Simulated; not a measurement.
**AlCu3: sliding across a plane**

The task, for AlCu3: slide the crystal rigidly across a (0 0 1) plane.

Method: DFT PBEsol, scalar-relativistic, plane waves, PAW.

2 further runs of the same task are left out: 2 set aside as unsound or not needed. Runs told in other sessions of the task aren't counted.

### Step 1. Starting point

The structure is orthorhombic, space group Pmmn (No. 59). The conventional cell has a = 4.176 Å, b = 5.118 Å, c = 4.473 Å, α = 90.00°, β = 90.00°, γ = 90.00°. Al (site symmetry mm2) has 12 Cu at 2.56 to 2.58 Å in its first shell of neighbours. Cu (site symmetry mm2) has 8 Cu at 2.56 to 2.59 Å and 4 Al at 2.56 Å in its first shell of neighbours. Around Cu (site symmetry m) lie 8 Cu at 2.55 to 2.59 Å and 4 Al at 2.56 to 2.58 Å.

Structure file:

```
Al Cu
1.0
    -4.17564    0.00000    0.00000
     0.00000   -5.11832    0.00000
     0.00000    0.00000    8.94544
Al Cu
4 12
Direct
  0.00000 0.00000 0.33211
  0.00000 0.00000 0.83211
  0.50000 0.50000 0.16789
  0.50000 0.50000 0.66789
  0.00000 0.50000 0.33404
  0.00000 0.50000 0.83404
  0.50000 0.00000 0.16596
  0.50000 0.00000 0.66596
  0.00000 0.74898 0.08195
  0.00000 0.74898 0.58195
  0.00000 0.25102 0.08195
  0.00000 0.25102 0.58195
  0.50000 0.75102 0.41805
  0.50000 0.75102 0.91805
  0.50000 0.24898 0.41805
  0.50000 0.24898 0.91805
```

It goes back to an entry of the Materials Project, which need not be the stable form.

It is built from the cell relaxed beforehand with the same method (11.95 Å³/atom).

### Step 2. The reference cell

The cell is repeated 2 times, 16 atoms in all. The reference gives a free energy of -81166.7659 eV, pressure 0.00 GPa, largest force 0.008 eV/Å and gap on the mesh none (metal). It was computed beforehand with the settings of the runs below.

### Step 3. Setting up sliding across a plane

The cut lies on the cell's a–b face, a (0 0 1) plane of area 21.37 Å², between layers 1.47 Å apart (Al, Cu below, Al, Cu above); the cell is 8.9 Å thick. Vector c is tilted by f times 1·a − 1·b (length 6.606 Å) with the atoms' Cartesian places fixed: one unrelaxed fault per cell.

### Step 4. f = 0.167

The input, input.yaml:

```yaml
crystal:
  lattice:
    - [-4.17564084, 0.0, 0.0]
    - [0.0, -5.1183211291, 0.0]
    - [-0.696079328, 0.8532241322, 8.9454403948]
  atoms:
    - { symbol: Al, position: [-0.0136884383, 0.0136884383, 0.0821142069] }
    - { symbol: Al, position: [-0.0970384383, 0.0970384383, 0.5821142069] }
    - { symbol: Al, position: [0.3469884383, 0.6530115617, 0.9178857931] }
    - { symbol: Al, position: [0.4303384383, 0.5696615617, 0.4178857931] }
    - { symbol: Cu, position: [0.9859901925, 0.5140098075, 0.0840420368] }
    - { symbol: Cu, position: [0.9026401925, 0.5973598075, 0.5840420368] }
    - { symbol: Cu, position: [0.3473098075, 0.1526901925, 0.9159579632] }
    - { symbol: Cu, position: [0.4306598075, 0.0693401925, 0.4159579632] }
    - { symbol: Cu, position: [-0.1386866839, 0.8876677954, 0.8319537124] }
    - { symbol: Cu, position: [-0.0553366839, 0.8043177954, 0.3319537124] }
    - { symbol: Cu, position: [-0.1386866839, 0.3897055724, 0.8319537124] }
    - { symbol: Cu, position: [-0.0553366839, 0.3063555724, 0.3319537124] }
    - { symbol: Cu, position: [0.4719866839, 0.7790322046, 0.1680462876] }
    - { symbol: Cu, position: [0.3886366839, 0.8623822046, 0.6680462876] }
    - { symbol: Cu, position: [0.4719866839, 0.2769944276, 0.1680462876] }
    - { symbol: Cu, position: [0.3886366839, 0.3603444276, 0.6680462876] }
basis:
  ecutwfc: 420
kpoints:
  mp_grid: { grid: [9, 8, 5] }
hamiltonian:
  xc: pbesol
scf:
  occupations: { method: gaussian, width: 0.15 }
output:
  forces: true
  stress: true
  eigenvalues: true
```

On the command line:

```
dft run input.yaml --threads 2 --pin off --max-ram 5120MiB --backend cpu --events-out ev --progress --plain --runs-dir out
```

Standard output (excerpt; [...] marks lines left out):

```text
Warning: RAYON_NUM_THREADS=2 ignored (pool sized by the plan → 2); use --threads N
[...]
Pseudopotentials: kind: paw
Pseudopotential: Al, paw, valence charge 3, recommended cutoff 420 eV (normal), Al.paw
Pseudopotential: Cu, paw, valence charge 19, recommended cutoff 420 eV (normal), Cu.paw
Functional definition: PBEsol
[...]
Crystal: 16 atoms, lattice volume = 191.184 Å³
Basis set: ecut = 420 eV, 3711 PW (Γ), exchange–correlation on 60×72×128 points (8 copies of the dense FFT grid, shifted against one another)
Bands: 144, of which v1, the nominal top of the filled ones, is band 120 counted from 1 (119 counted from 0)
Symmetry: 2 space group operations
Space group: P-1 (ITA 2), of the structure as read, at distance tolerance 5.8e-5 Å
k-points: 181 of 360
[...]
SCF iter   1: F=—  HF=-81165.636667 eV  |F-HF|=—  |Δ(HF+E_count)|=         —  Δρ=1.52e-2  dr2=2.31e-1  ethr=1.77e-3  ⟨swp⟩=5.0  Hψ=93831  notcnv=0  defer=192
[...]
SCF iter   9: F=-81165.581548 eV  HF=-81165.581548 eV  |F-HF|=2.35e-8  |Δ(HF+E_count)|=   6.06e-8  Δρ=2.65e-6  dr2=2.43e-8  ethr=4.17e-11  ⟨swp⟩=7.9  Hψ=104185  notcnv=0
[...]
SCF converged after 9 iterations
Free energy (F): -81165.581548 eV
[...]
E sigma→0 (E₀):  -81165.557744 eV
Entropy (-TS):   -0.047607 eV (-2.975 meV/atom)
Fermi energy:    15.412237 eV
[...]
--- Forces (eV/Å), atoms counted from 1 ---
  atom   1  Al     1.35103802     0.14997203     1.81383939
  atom   2  Al    -0.00698718    -0.00395496    -0.06030267
  atom   3  Al    -1.35103802    -0.14997203    -1.81383939
  atom   4  Al     0.00698718     0.00395496     0.06030267
  atom   5  Cu     0.95479133     0.54282186     1.33278496
  atom   6  Cu    -0.00393420     0.00437784     0.03053349
  atom   7  Cu    -0.95479133    -0.54282186    -1.33278496
  atom   8  Cu     0.00393420    -0.00437784    -0.03053349
[...]
--- Stress (GPa, compression-positive) ---
        2.359543       2.198000       2.313760
        2.198000       0.878247       0.334266
        2.313761       0.334266       5.475807
  P = ⅓ Tr σ = 2.9045 GPa (29.045 kbar)
--- Band table (eV; the first three rows and the last of 181) ---
[...]
```

Wall time 2.8 min (2 threads of Intel Xeon at 2.70GHz, shared host); peak memory 3.1 GiB.

### Step 5. Point f = 0.333

The input, input.yaml:

```yaml
crystal:
  lattice:
    - [-4.17564084, 0.0, 0.0]
    - [0.0, -5.1183211291, 0.0]
    - [-1.391741092, 1.7059364323, 8.9454403948]
  atoms:
    - { symbol: Al, position: [-0.0273686652, 0.0273686652, 0.0821142069] }
    - { symbol: Al, position: [-0.1940186652, 0.1940186652, 0.5821142069] }
    - { symbol: Al, position: [0.1940686652, 0.8059313348, 0.9178857931] }
    - { symbol: Al, position: [0.3607186652, 0.6392813348, 0.4178857931] }
    - { symbol: Cu, position: [0.9719887891, 0.5280112109, 0.0840420368] }
    - { symbol: Cu, position: [0.8053387891, 0.6946612109, 0.5840420368] }
    - { symbol: Cu, position: [0.1947112109, 0.3052887891, 0.9159579632] }
    - { symbol: Cu, position: [0.3613612109, 0.1386387891, 0.4159579632] }
    - { symbol: Cu, position: [-0.2772901723, 1.0262712838, 0.8319537124] }
    - { symbol: Cu, position: [-0.1106401723, 0.8596212838, 0.3319537124] }
    - { symbol: Cu, position: [-0.2772901723, 0.5283090608, 0.8319537124] }
    - { symbol: Cu, position: [-0.1106401723, 0.3616590608, 0.3319537124] }
    - { symbol: Cu, position: [0.4439901723, 0.8070287162, 0.1680462876] }
    - { symbol: Cu, position: [0.2773401723, 0.9736787162, 0.6680462876] }
    - { symbol: Cu, position: [0.4439901723, 0.3049909392, 0.1680462876] }
    - { symbol: Cu, position: [0.2773401723, 0.4716409392, 0.6680462876] }
basis:
  ecutwfc: 420
kpoints:
  mp_grid: { grid: [9, 8, 5] }
hamiltonian:
  xc: pbesol
scf:
  occupations: { method: gaussian, width: 0.15 }
output:
  forces: true
  stress: true
  eigenvalues: true
```

On the command line:

```
dft run input.yaml --threads 2 --pin off --max-ram 5120MiB --backend cpu --events-out ev --progress --plain --runs-dir out
```

Standard output (excerpt; [...] marks lines left out):

```text
Warning: RAYON_NUM_THREADS=2 ignored (pool sized by the plan → 2); use --threads N
[...]
[... 4 set-up lines as earlier in the session ...]
[...]
Crystal: 16 atoms, lattice volume = 191.184 Å³
Basis set: ecut = 420 eV, 3713 PW (Γ), exchange–correlation on 60×72×128 points (8 copies of the dense FFT grid, shifted against one another)
Bands: 144, of which v1, the nominal top of the filled ones, is band 120 counted from 1 (119 counted from 0)
[... 2 set-up lines as earlier in the session ...]
k-points: 181 of 360
[...]
SCF converged after 10 iterations
Free energy (F): -81160.334192 eV
[...]
E sigma→0 (E₀):  -81160.309664 eV
Entropy (-TS):   -0.049056 eV (-3.066 meV/atom)
Fermi energy:    15.410912 eV
[...]
--- Forces (eV/Å), atoms counted from 1 ---
  atom   1  Al     5.49993427    -5.81334174    11.16027913
  atom   2  Al     0.00418982    -0.02514847    -0.01291172
  atom   3  Al    -5.49993427     5.81334174   -11.16027913
  atom   4  Al    -0.00418982     0.02514847     0.01291172
  atom   5  Cu     3.61390215    -3.92052060     7.44262753
  atom   6  Cu    -0.02636912     0.00717366     0.09152946
  atom   7  Cu    -3.61390215     3.92052060    -7.44262753
  atom   8  Cu     0.02636912    -0.00717366    -0.09152946
[...]
--- Stress (GPa, compression-positive) ---
        4.958232      -6.199892      11.974667
       -6.199892       8.812915     -12.656605
       11.974667     -12.656605      20.135297
  P = ⅓ Tr σ = 11.3021 GPa (113.021 kbar)
--- Band table (eV; the first three rows and the last of 181) ---
[...]
```

Run time: 2.9 min. Hardware: 2 threads of Intel Xeon at 2.70GHz, shared host; peak memory 3.1 GiB.

### Step 6. f = 0.500

The input, input.yaml:

```yaml
crystal:
  lattice:
    - [-4.17564084, 0.0, 0.0]
    - [0.0, -5.1183211291, 0.0]
    - [-2.08782042, 2.5591605646, 8.9454403948]
  atoms:
    - { symbol: Al, position: [-0.0410571034, 0.0410571034, 0.0821142069] }
    - { symbol: Al, position: [-0.2910571034, 0.2910571034, 0.5821142069] }
    - { symbol: Al, position: [0.0410571034, 0.9589428966, 0.9178857931] }
    - { symbol: Al, position: [0.2910571034, 0.7089428966, 0.4178857931] }
    - { symbol: Cu, position: [0.9579789816, 0.5420210184, 0.0840420368] }
    - { symbol: Cu, position: [0.7079789816, 0.7920210184, 0.5840420368] }
    - { symbol: Cu, position: [0.0420210184, 0.4579789816, 0.9159579632] }
    - { symbol: Cu, position: [0.2920210184, 0.2079789816, 0.4159579632] }
    - { symbol: Cu, position: [-0.4159768562, 1.1649579677, 0.8319537124] }
    - { symbol: Cu, position: [-0.1659768562, 0.9149579677, 0.3319537124] }
    - { symbol: Cu, position: [-0.4159768562, 0.6669957447, 0.8319537124] }
    - { symbol: Cu, position: [-0.1659768562, 0.4169957447, 0.3319537124] }
    - { symbol: Cu, position: [0.4159768562, 0.8350420323, 0.1680462876] }
    - { symbol: Cu, position: [0.1659768562, 1.0850420323, 0.6680462876] }
    - { symbol: Cu, position: [0.4159768562, 0.3330042553, 0.1680462876] }
    - { symbol: Cu, position: [0.1659768562, 0.5830042553, 0.6680462876] }
basis:
  ecutwfc: 420
kpoints:
  mp_grid: { grid: [9, 8, 5] }
hamiltonian:
  xc: pbesol
scf:
  occupations: { method: gaussian, width: 0.15 }
output:
  forces: true
  stress: true
  eigenvalues: true
```

On the command line:

```
dft run input.yaml --threads 2 --pin off --max-ram 5120MiB --backend cpu --events-out ev --progress --plain --runs-dir out
```

Standard output (excerpt; [...] marks lines left out):

```text
[...]
SCF converged after 12 iterations
Free energy (F): -81143.835697 eV
[...]
E sigma→0 (E₀):  -81143.812804 eV
Entropy (-TS):   -0.045787 eV (-2.862 meV/atom)
Fermi energy:    15.538889 eV
[...]
--- Forces (eV/Å), atoms counted from 1 ---
  atom   1  Al     0.00137733    -0.00056095    36.73565990
  atom   2  Al     0.00417749    -0.00134085    -0.02512804
  atom   3  Al    -0.00137733     0.00056095   -36.73565990
  atom   4  Al    -0.00417749     0.00134085     0.02512804
  atom   5  Cu     0.00428405     0.00002057    34.84385419
  atom   6  Cu     0.00181776     0.00100651     0.16737930
  atom   7  Cu    -0.00428405    -0.00002057   -34.84385419
  atom   8  Cu    -0.00181776    -0.00100651    -0.16737930
[...]
--- Stress (GPa, compression-positive) ---
       -1.139230       0.004923       0.042161
        0.004923      -0.474831      -0.033168
        0.042161      -0.033168      86.551791
  P = ⅓ Tr σ = 28.3126 GPa (283.126 kbar)
--- Band table (eV; the first three rows and the last of 181) ---
[...]
```

Run time: 3.7 min. Hardware: 2 threads of Intel Xeon at 2.70GHz, shared host; peak memory 3.1 GiB.

### Step 7. At f = 0.083

The input, input.yaml:

```yaml
crystal:
  lattice:
    - [-4.17564084, 0.0, 0.0]
    - [0.0, -5.1183211291, 0.0]
    - [-0.347830882, 0.4263561501, 8.9454403948]
  atoms:
    - { symbol: Al, position: [-0.0068401134, 0.0068401134, 0.0821142069] }
    - { symbol: Al, position: [-0.0484901134, 0.0484901134, 0.5821142069] }
    - { symbol: Al, position: [0.4235401134, 0.5764598866, 0.9178857931] }
    - { symbol: Al, position: [0.4651901134, 0.5348098866, 0.4178857931] }
    - { symbol: Cu, position: [0.9929992983, 0.5070007017, 0.0840420368] }
    - { symbol: Cu, position: [0.9513492983, 0.5486507017, 0.5840420368] }
    - { symbol: Cu, position: [0.4237007017, 0.0762992983, 0.9159579632] }
    - { symbol: Cu, position: [0.4653507017, 0.0346492983, 0.4159579632] }
    - { symbol: Cu, position: [-0.0693017442, 0.8182828557, 0.8319537124] }
    - { symbol: Cu, position: [-0.0276517442, 0.7766328557, 0.3319537124] }
    - { symbol: Cu, position: [-0.0693017442, 0.3203206327, 0.8319537124] }
    - { symbol: Cu, position: [-0.0276517442, 0.2786706327, 0.3319537124] }
    - { symbol: Cu, position: [0.4860017442, 0.7650171443, 0.1680462876] }
    - { symbol: Cu, position: [0.4443517442, 0.8066671443, 0.6680462876] }
    - { symbol: Cu, position: [0.4860017442, 0.2629793673, 0.1680462876] }
    - { symbol: Cu, position: [0.4443517442, 0.3046293673, 0.6680462876] }
basis:
  ecutwfc: 420
kpoints:
  mp_grid: { grid: [9, 8, 5] }
hamiltonian:
  xc: pbesol
scf:
  occupations: { method: gaussian, width: 0.15 }
output:
  forces: true
  stress: true
  eigenvalues: true
```

On the command line:

```
dft run input.yaml --threads 2 --pin off --max-ram 5120MiB --backend cpu --events-out ev --progress --plain --runs-dir out
```

Standard output (excerpt; [...] marks lines left out):

```text
Warning: RAYON_NUM_THREADS=2 ignored (pool sized by the plan → 2); use --threads N
[...]
[... 4 set-up lines as earlier in the session ...]
[...]
Crystal: 16 atoms, lattice volume = 191.184 Å³
Basis set: ecut = 420 eV, 3709 PW (Γ), exchange–correlation on 60×72×120 points (8 copies of the dense FFT grid, shifted against one another)
Bands: 144, of which v1, the nominal top of the filled ones, is band 120 counted from 1 (119 counted from 0)
[... 2 set-up lines as earlier in the session ...]
k-points: 181 of 360
[...]
SCF converged after 9 iterations
Free energy (F): -81166.277235 eV
[...]
E sigma→0 (E₀):  -81166.252928 eV
Entropy (-TS):   -0.048614 eV (-3.038 meV/atom)
Fermi energy:    15.436810 eV
[...]
--- Forces (eV/Å), atoms counted from 1 ---
  atom   1  Al     0.81940566    -0.07873881     0.63253115
  atom   2  Al    -0.00106028     0.01019310    -0.02732665
  atom   3  Al    -0.81940566     0.07873881    -0.63253115
  atom   4  Al     0.00106028    -0.01019310     0.02732665
  atom   5  Cu     0.71170788    -0.00384439     0.53311005
  atom   6  Cu    -0.00419311     0.02038579     0.00507903
  atom   7  Cu    -0.71170788     0.00384439    -0.53311005
  atom   8  Cu     0.00419311    -0.02038579    -0.00507903
[...]
--- Stress (GPa, compression-positive) ---
        1.030404       1.429385       1.815228
        1.429385      -0.183387      -1.354601
        1.815228      -1.354601       2.435832
  P = ⅓ Tr σ = 1.0943 GPa (10.943 kbar)
--- Band table (eV; the first three rows and the last of 181) ---
[...]
```

Run time: 2.6 min. Hardware: 2 threads of Intel Xeon at 2.70GHz, shared host; peak memory 3.1 GiB.

### Step 8. At f = 0.250

The input, input.yaml:

```yaml
crystal:
  lattice:
    - [-4.17564084, 0.0, 0.0]
    - [0.0, -5.1183211291, 0.0]
    - [-1.04391021, 1.2795802823, 8.9454403948]
  atoms:
    - { symbol: Al, position: [-0.0205285517, 0.0205285517, 0.0821142069] }
    - { symbol: Al, position: [-0.1455285517, 0.1455285517, 0.5821142069] }
    - { symbol: Al, position: [0.2705285517, 0.7294714483, 0.9178857931] }
    - { symbol: Al, position: [0.3955285517, 0.6044714483, 0.4178857931] }
    - { symbol: Cu, position: [0.9789894908, 0.5210105092, 0.0840420368] }
    - { symbol: Cu, position: [0.8539894908, 0.6460105092, 0.5840420368] }
    - { symbol: Cu, position: [0.2710105092, 0.2289894908, 0.9159579632] }
    - { symbol: Cu, position: [0.3960105092, 0.1039894908, 0.4159579632] }
    - { symbol: Cu, position: [-0.2079884281, 0.9569695396, 0.8319537124] }
    - { symbol: Cu, position: [-0.0829884281, 0.8319695396, 0.3319537124] }
    - { symbol: Cu, position: [-0.2079884281, 0.4590073166, 0.8319537124] }
    - { symbol: Cu, position: [-0.0829884281, 0.3340073166, 0.3319537124] }
    - { symbol: Cu, position: [0.4579884281, 0.7930304604, 0.1680462876] }
    - { symbol: Cu, position: [0.3329884281, 0.9180304604, 0.6680462876] }
    - { symbol: Cu, position: [0.4579884281, 0.2909926834, 0.1680462876] }
    - { symbol: Cu, position: [0.3329884281, 0.4159926834, 0.6680462876] }
basis:
  ecutwfc: 420
kpoints:
  mp_grid: { grid: [9, 8, 5] }
hamiltonian:
  xc: pbesol
scf:
  occupations: { method: gaussian, width: 0.15 }
output:
  forces: true
  stress: true
  eigenvalues: true
```

On the command line:

```
dft run input.yaml --threads 2 --pin off --max-ram 5120MiB --backend cpu --events-out ev --progress --plain --runs-dir out
```

Standard output (excerpt; [...] marks lines left out):

```text
Warning: RAYON_NUM_THREADS=2 ignored (pool sized by the plan → 2); use --threads N
[...]
[... 4 set-up lines as earlier in the session ...]
[...]
Crystal: 16 atoms, lattice volume = 191.184 Å³
Basis set: ecut = 420 eV, 3711 PW (Γ), exchange–correlation on 60×72×128 points (8 copies of the dense FFT grid, shifted against one another)
Bands: 144, of which v1, the nominal top of the filled ones, is band 120 counted from 1 (119 counted from 0)
[... 2 set-up lines as earlier in the session ...]
k-points: 181 of 360
[...]
SCF converged after 9 iterations
Free energy (F): -81164.650622 eV
[...]
E sigma→0 (E₀):  -81164.629420 eV
Entropy (-TS):   -0.042405 eV (-2.650 meV/atom)
Fermi energy:    15.408684 eV
[...]
--- Forces (eV/Å), atoms counted from 1 ---
  atom   1  Al     2.47190515    -1.25125743     3.74648321
  atom   2  Al    -0.00470399    -0.01613922    -0.04725782
  atom   3  Al    -2.47190515     1.25125743    -3.74648321
  atom   4  Al     0.00470399     0.01613922     0.04725782
  atom   5  Cu     1.35446061    -0.11088346     2.09707226
  atom   6  Cu    -0.01855124     0.00105450     0.05877777
  atom   7  Cu    -1.35446061     0.11088346    -2.09707226
  atom   8  Cu     0.01855124    -0.00105450    -0.05877777
[...]
--- Stress (GPa, compression-positive) ---
        3.541530      -1.065708       4.583125
       -1.065708       4.398809      -1.622218
        4.583125      -1.622218       6.902532
  P = ⅓ Tr σ = 4.9476 GPa (49.476 kbar)
--- Band table (eV; the first three rows and the last of 181) ---
[...]
```

Run time: 2.7 min. Hardware: 2 threads of Intel Xeon at 2.70GHz, shared host; peak memory 3.1 GiB.

### Step 9. Results of the scan

All points in order; energies are free energies above the reference cell:

| f | γ (mJ/m²) | shear traction (GPa) |
| --- | --- | --- |
| 0.000 | 0 | 0.0 |
| 0.083 | 366 | 10.7 |
| 0.167 | 888 | 7.6 |
| 0.250 | 1586 | 25.5 |
| 0.333 | 4822 | 101.3 |
| 0.500 | 17190 | 0.1 |

Not run, since symmetry makes them alike: 0.667 repeats 0.333, 0.833 repeats 0.167. Energy, pressure and gap are the same there.

### Step 10. Summary of results

| quantity | value |
| --- | --- |
| highest fault energy sampled | 17190 mJ/m² at f = 0.500 |
| largest shear traction sampled | 101.3 GPa |

Of the points run, the one at f = 0.500 is highest, 17190 mJ/m². Nothing is relaxed, so these energies are upper bounds; letting the layers move apart would lower them. Where forces pass 15 eV/Å atoms stand far too close, the PAW spheres overlap strongly and those numbers are rough.
